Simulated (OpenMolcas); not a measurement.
# Ni⁴⁺ among point charges: CASSCF and CASPT2 levels and susceptibility

Aim: the splitting of the states of Ni⁴⁺ in the field of 4 point charges, its lowest levels with spin-orbit coupling and its magnetic susceptibility.

The numbers are computed with OpenMolcas 26.06 (state-averaged CASSCF and CASPT2, spin-orbit coupling by RASSI with atomic mean-field integrals), except any that are marked as measured or tabulated.

**1. Starting point**

| Item | Value |
| --- | --- |
| Species | Ni⁴⁺ (nickel, Z = 28, 24 electrons) |
| Basis | ANO-RCC-VDZP [5s4p2d1f], 34 functions |
| Scalar Hamiltonian | DKH2, point nucleus |
| Inactive shells | 1s 2s 2p 3s 3p |
| Active space | 6 electrons in 5 orbitals (3d) |
| Some configurations of this space | 3d6 |
| Orbitals | optimised for each spin and parity, averaged over all roots |

Outer shells as boxes (Hund's rule):

3d6
```
3d [↑↓][↑ ][↑ ][↑ ][↑ ]
```

The ion sits among 4 point charges of -1.3 e arranged as a tetrahedron (Td), 1.77 Å from the ion.

The work runs as a chain of OpenMolcas steps in one folder; each step below is one input file. Labels, J, g values, rates, χT and fits are worked out afterwards by a script from the matrices that RASSI stores.

**2. GATEWAY and SEWARD: basis and integrals**

The input, a.inp:

```
&GATEWAY
Coord
1

Ni 0.0 0.0 0.0
Basis=ANO-RCC-VDZP
Group=NoSym
NoMove
AngMom=0.0 0.0 0.0
AMFI
XField
4 Angstrom 0
1.021910 1.021910 1.021910 -1.300000
1.021910 -1.021910 -1.021910 -1.300000
-1.021910 1.021910 -1.021910 -1.300000
-1.021910 -1.021910 1.021910 -1.300000
&SEWARD
```

The program printed:

```text
Basis set label: NI.ANO-RCC...5S4P2D1F.

      Electronic valence basis set:
      ------------------
      Associated Effective Charge  28.000000 au
      Associated Actual Charge     28.000000 au
      Nuclear Model: Point charge

      Shell  nPrim  nBasis  Cartesian Spherical Contaminant
         s      21       5        X
         p      15       4        X
         d      10       2                 X
         f       6       1                 X
                  Relativistic Douglas-Kroll-Hess integrals:
                    - DKH order of Hamiltonian: 2
                    - DKH order of Properties : 0
                  Atomic mean-field integrals
```

**3. CASSCF: quintets, 5 roots**

The input, a.inp:

```
&RASSCF
FileOrb=start.orb
Symmetry=1
Spin=5
nActEl=6 0 0
Inactive=9
Ras2=5
CIRoot=5 5 1
SDav=5
CIMx=300
Iter=120 100
PrWF=0.3
OrbListing=Nothing
MaxOrb=0
>>> COPY $Project.JobIph JOB001
```

start.orb holds the contracted functions of the basis, ordered by shell, or the orbitals of the step before.

The program printed, cut to the lines that bear on the results:

```text
[...]
      Number of active orbitals                  5
[...]
      Spin quantum number                      2.0
[...]
      Active orbitals                            5
[...]
      Number of CSFs                             5
      Number of root(s) required                 5
[...]
      Convergence after  8 iterations
[...]
      Natural orbitals and occupation numbers for root  1
      sym 1:   2.000000   1.000000   1.000000   1.000000   1.000000
      Natural orbitals and occupation numbers for root  2
      sym 1:   1.000000   2.000000   1.000000   1.000000   1.000000
      Natural orbitals and occupation numbers for root  3
      sym 1:   1.000000   2.000000   1.000000   1.000000   1.000000
::    RASSCF root number  1 Total energy:  -1521.22521499
::    RASSCF root number  2 Total energy:  -1521.22521499
::    RASSCF root number  3 Total energy:  -1521.22014497
::    RASSCF root number  4 Total energy:  -1521.22014497
::    RASSCF root number  5 Total energy:  -1521.22014497
```

**4. CASSCF: triplets, 45 roots**

The input, a.inp:

```
&RASSCF
FileOrb=start.orb
Symmetry=1
Spin=3
nActEl=6 0 0
Inactive=9
Ras2=5
CIRoot=45 45 1
SDav=45
CIMx=300
Iter=120 100
PrWF=0.3
OrbListing=Nothing
MaxOrb=0
>>> COPY $Project.JobIph JOB002
```

The program printed, cut to the lines that bear on the results:

```text
[...]
      Number of active orbitals                  5
[...]
      Spin quantum number                      1.0
[...]
      Active orbitals                            5
[...]
      Number of CSFs                            45
      Number of root(s) required                45
[...]
      Convergence after  7 iterations
[...]
      Natural orbitals and occupation numbers for root  1
      sym 1:   1.021415   0.776209   1.562474   1.021345   1.618558
      Natural orbitals and occupation numbers for root  2
      sym 1:   0.776259   1.021300   1.565459   1.021396   1.615586
      Natural orbitals and occupation numbers for root  3
      sym 1:   1.021317   1.021383   1.615805   0.776256   1.565240
::    RASSCF root number  1 Total energy:  -1521.09306158
::    RASSCF root number  2 Total energy:  -1521.09306158
::    RASSCF root number  3 Total energy:  -1521.09306158
[...]
::    RASSCF root number 27 Total energy:  -1521.05574004
::    RASSCF root number 28 Total energy:  -1521.05279627
::    RASSCF root number 29 Total energy:  -1521.05279627
::    RASSCF root number 30 Total energy:  -1521.05279627
```

**5. Reference wave functions, singlets, 50 roots**

The input, a.inp:

```
&RASSCF
FileOrb=start.orb
Symmetry=1
Spin=1
nActEl=6 0 0
Inactive=9
Ras2=5
CIRoot=50 50 1
SDav=50
CIMx=300
Iter=120 100
PrWF=0.3
OrbListing=Nothing
MaxOrb=0
>>> COPY $Project.JobIph JOB003
```

The program printed, cut to the lines that bear on the results:

```text
[...]
      Number of active orbitals                  5
[...]
      Spin quantum number                      0.0
[...]
      Active orbitals                            5
[...]
      Number of CSFs                            50
      Number of root(s) required                50
[...]
      Convergence after  7 iterations
[...]
      Natural orbitals and occupation numbers for root  1
      sym 1:   1.721791   0.785203   1.113802   0.860409   1.518795
      Natural orbitals and occupation numbers for root  2
      sym 1:   1.721791   1.054406   0.725807   0.979201   1.518795
      Natural orbitals and occupation numbers for root  3
      sym 1:   1.932044   0.793175   0.953707   1.043301   1.277773
::    RASSCF root number  1 Total energy:  -1521.02761282
::    RASSCF root number  2 Total energy:  -1521.02761282
::    RASSCF root number  3 Total energy:  -1521.02722545
[...]
::    RASSCF root number 27 Total energy:  -1520.95974317
::    RASSCF root number 28 Total energy:  -1520.95974317
::    RASSCF root number 29 Total energy:  -1520.92097464
::    RASSCF root number 30 Total energy:  -1520.92097464
```

**6. RASSI: spin-orbit coupling between the states**

The input, a.inp:

```
&RASSI
NrOfJobIphs=3 5 45 50
1 2 3 4 5
1 2 3 4 5 6 7 8 9 10 11 12 13 14 15 16 17 18 19 20 21 22 23 24 25 26 27
28 29 30 31 32 33 34 35 36 37 38 39 40 41 42 43 44 45
1 2 3 4 5 6 7 8 9 10 11 12 13 14 15 16 17 18 19 20 21 22 23 24 25 26 27
28 29 30 31 32 33 34 35 36 37 38 39 40 41 42 43 44 45 46 47 48 49 50
IphNames
JOB001
JOB002
JOB003
EJob
SpinOrbit
DIPRint=1.0
SOCoupling=1000.0
Subsets=2
Property=9
'ANGMOM' 1 'ANGMOM' 2 'ANGMOM' 3 'MLTPL  1' 1 'MLTPL  1' 2 'MLTPL  1' 3
'AMFI' 1 'AMFI' 2 'AMFI' 3
SOProperty=3
'ANGMOM' 1 'ANGMOM' 2 'ANGMOM' 3
```

The program printed, cut to the lines that bear on the results:

```text
SPIN-FREE ENERGIES:
  (Shifted by EMIN (a.u.) =      -1521.2252149931)
 SF State       Relative EMIN(au)   Rel lowest level(eV)    D:o, cm**(-1)      L_eff
     1             0.0000000000        0.0000000000              0.0000         2.0
     2             0.0000000000        0.0000000000              0.0000         2.0
     3             0.0050700270        0.1379624642           1112.7423         2.0
     4             0.0050700270        0.1379624642           1112.7423         2.0
     5             0.0050700270        0.1379624642           1112.7423         2.0
     6             0.1321534130        3.5960775645          29004.3216         5.0
     7             0.1321534130        3.5960775645          29004.3216         5.0
     8             0.1321534130        3.5960775645          29004.3216         5.0
     9             0.1332457389        3.6258012660          29244.0594         5.0
    10             0.1332457389        3.6258012660          29244.0594         5.0
[...]
Eigenvalues of complex Hamiltonian:
   -----------------------------------
  (Shifted by EMIN (a.u.) =      -1521.2252149931)
 SO State       Relative EMIN(au)   Rel lowest level(eV)    D:o, cm**(-1)     J-value
     1            -0.0028743817        0.0000000000              0.0000         3.1
     2            -0.0026008599        0.0074429078             60.0311         1.6
     3            -0.0026008599        0.0074429078             60.0311         3.6
     4            -0.0026008599        0.0074429078             60.0311         3.6
     5            -0.0023412708        0.0145066869            117.0043         2.9
     6            -0.0023412708        0.0145066869            117.0043         3.2
     7            -0.0016683937        0.0328166050            264.6838         2.8
     8            -0.0016683937        0.0328166050            264.6838         3.2
     9            -0.0016683937        0.0328166050            264.6838         2.8
    10            -0.0002083201        0.0725472327            585.1329         2.4
    11             0.0027818746        0.1539145752           1241.4048         2.7
[...]
```

Time for these steps: 25 s (1 thread, shared host).

States without spin-orbit coupling:

| state | degeneracy | E (cm-1) | free-ion L (%) |
| --- | --- | --- | --- |
| 5E | 2 | 0 | D (100) |
| 5T2 | 3 | 1113 | D (100) |
| 3T1 | 3 | 29004 | H (97) |
| 3E | 2 | 29244 | H (100) |
| 3T2 | 3 | 29888 | H (99) |
| 3T1 | 3 | 30119 | H (97) |
| 3T1 | 3 | 32807 | P (82) |
| 3A2 | 1 | 33637 | F (100) |
| 3T2 | 3 | 33956 | F (98) |
| 3T1 | 3 | 34535 | F (84) |
| 3A1 | 1 | 36705 | G (100) |
| 3T1 | 3 | 37080 | G (98) |
| 3E | 2 | 37195 | G (100) |
| 3T2 | 3 | 37842 | G (99) |
| 1E | 2 | 43369 | I (98) |
| 1T2 | 3 | 43454 | I (98) |
| 1A2 | 1 | 43733 | I (100) |
| 1T2 | 3 | 44435 | I (95) |
| 1T1 | 3 | 44487 | I (92) |
| 1A1 | 1 | 44517 | I (88) |
| 1T2 | 3 | 45837 | G (93) |
| 1E | 2 | 46678 | G (98) |
| 1T1 | 3 | 47130 | G (92) |
| 1A1 | 1 | 47575 | G (86) |

With spin-orbit coupling:

```csv
E (cm-1),Degeneracy,Label,2S+1
0.0,1,A1,5
60.0,3,T1,5
117.0,2,E,5
264.7,3,T2,5
585.1,1,A2,5
1241,3,T2,5
1609,3,T1,5
1881,2,E,5
2188,3,T2,5
2430,3,T1,5
2599,1,A1,5
29151,1,A1,3
29246,3,T1,3
29366,3,T2,3
29649,2,E,3
29775,3,T1,3
29899,3,T2,3
30014,1,A2,3
30115,3,T2,3
30163,2,E,3
30448,3,T2,3
30547,3,T1,3
30652,2,E,3
30891,3,T1,3
```

The table of states holds 24 of 43 computed; the rest, higher up, is left out.

Powder χT (cm³ K/mol): 0.25 at 2 K, 0.62 at 5 K, 1.25 at 10 K, 2.42 at 20 K, 4.14 at 50 K, 4.74 at 100 K, 4.92 at 150 K, 4.99 at 200 K, 5.03 at 250 K, 5.05 at 300 K.

(Part 1 of 2 ends here.)

Time and hardware: of two timed runs behind this, the shorter took 8.6 s of wall time and the longer 25 s, on one thread (processor not recorded).
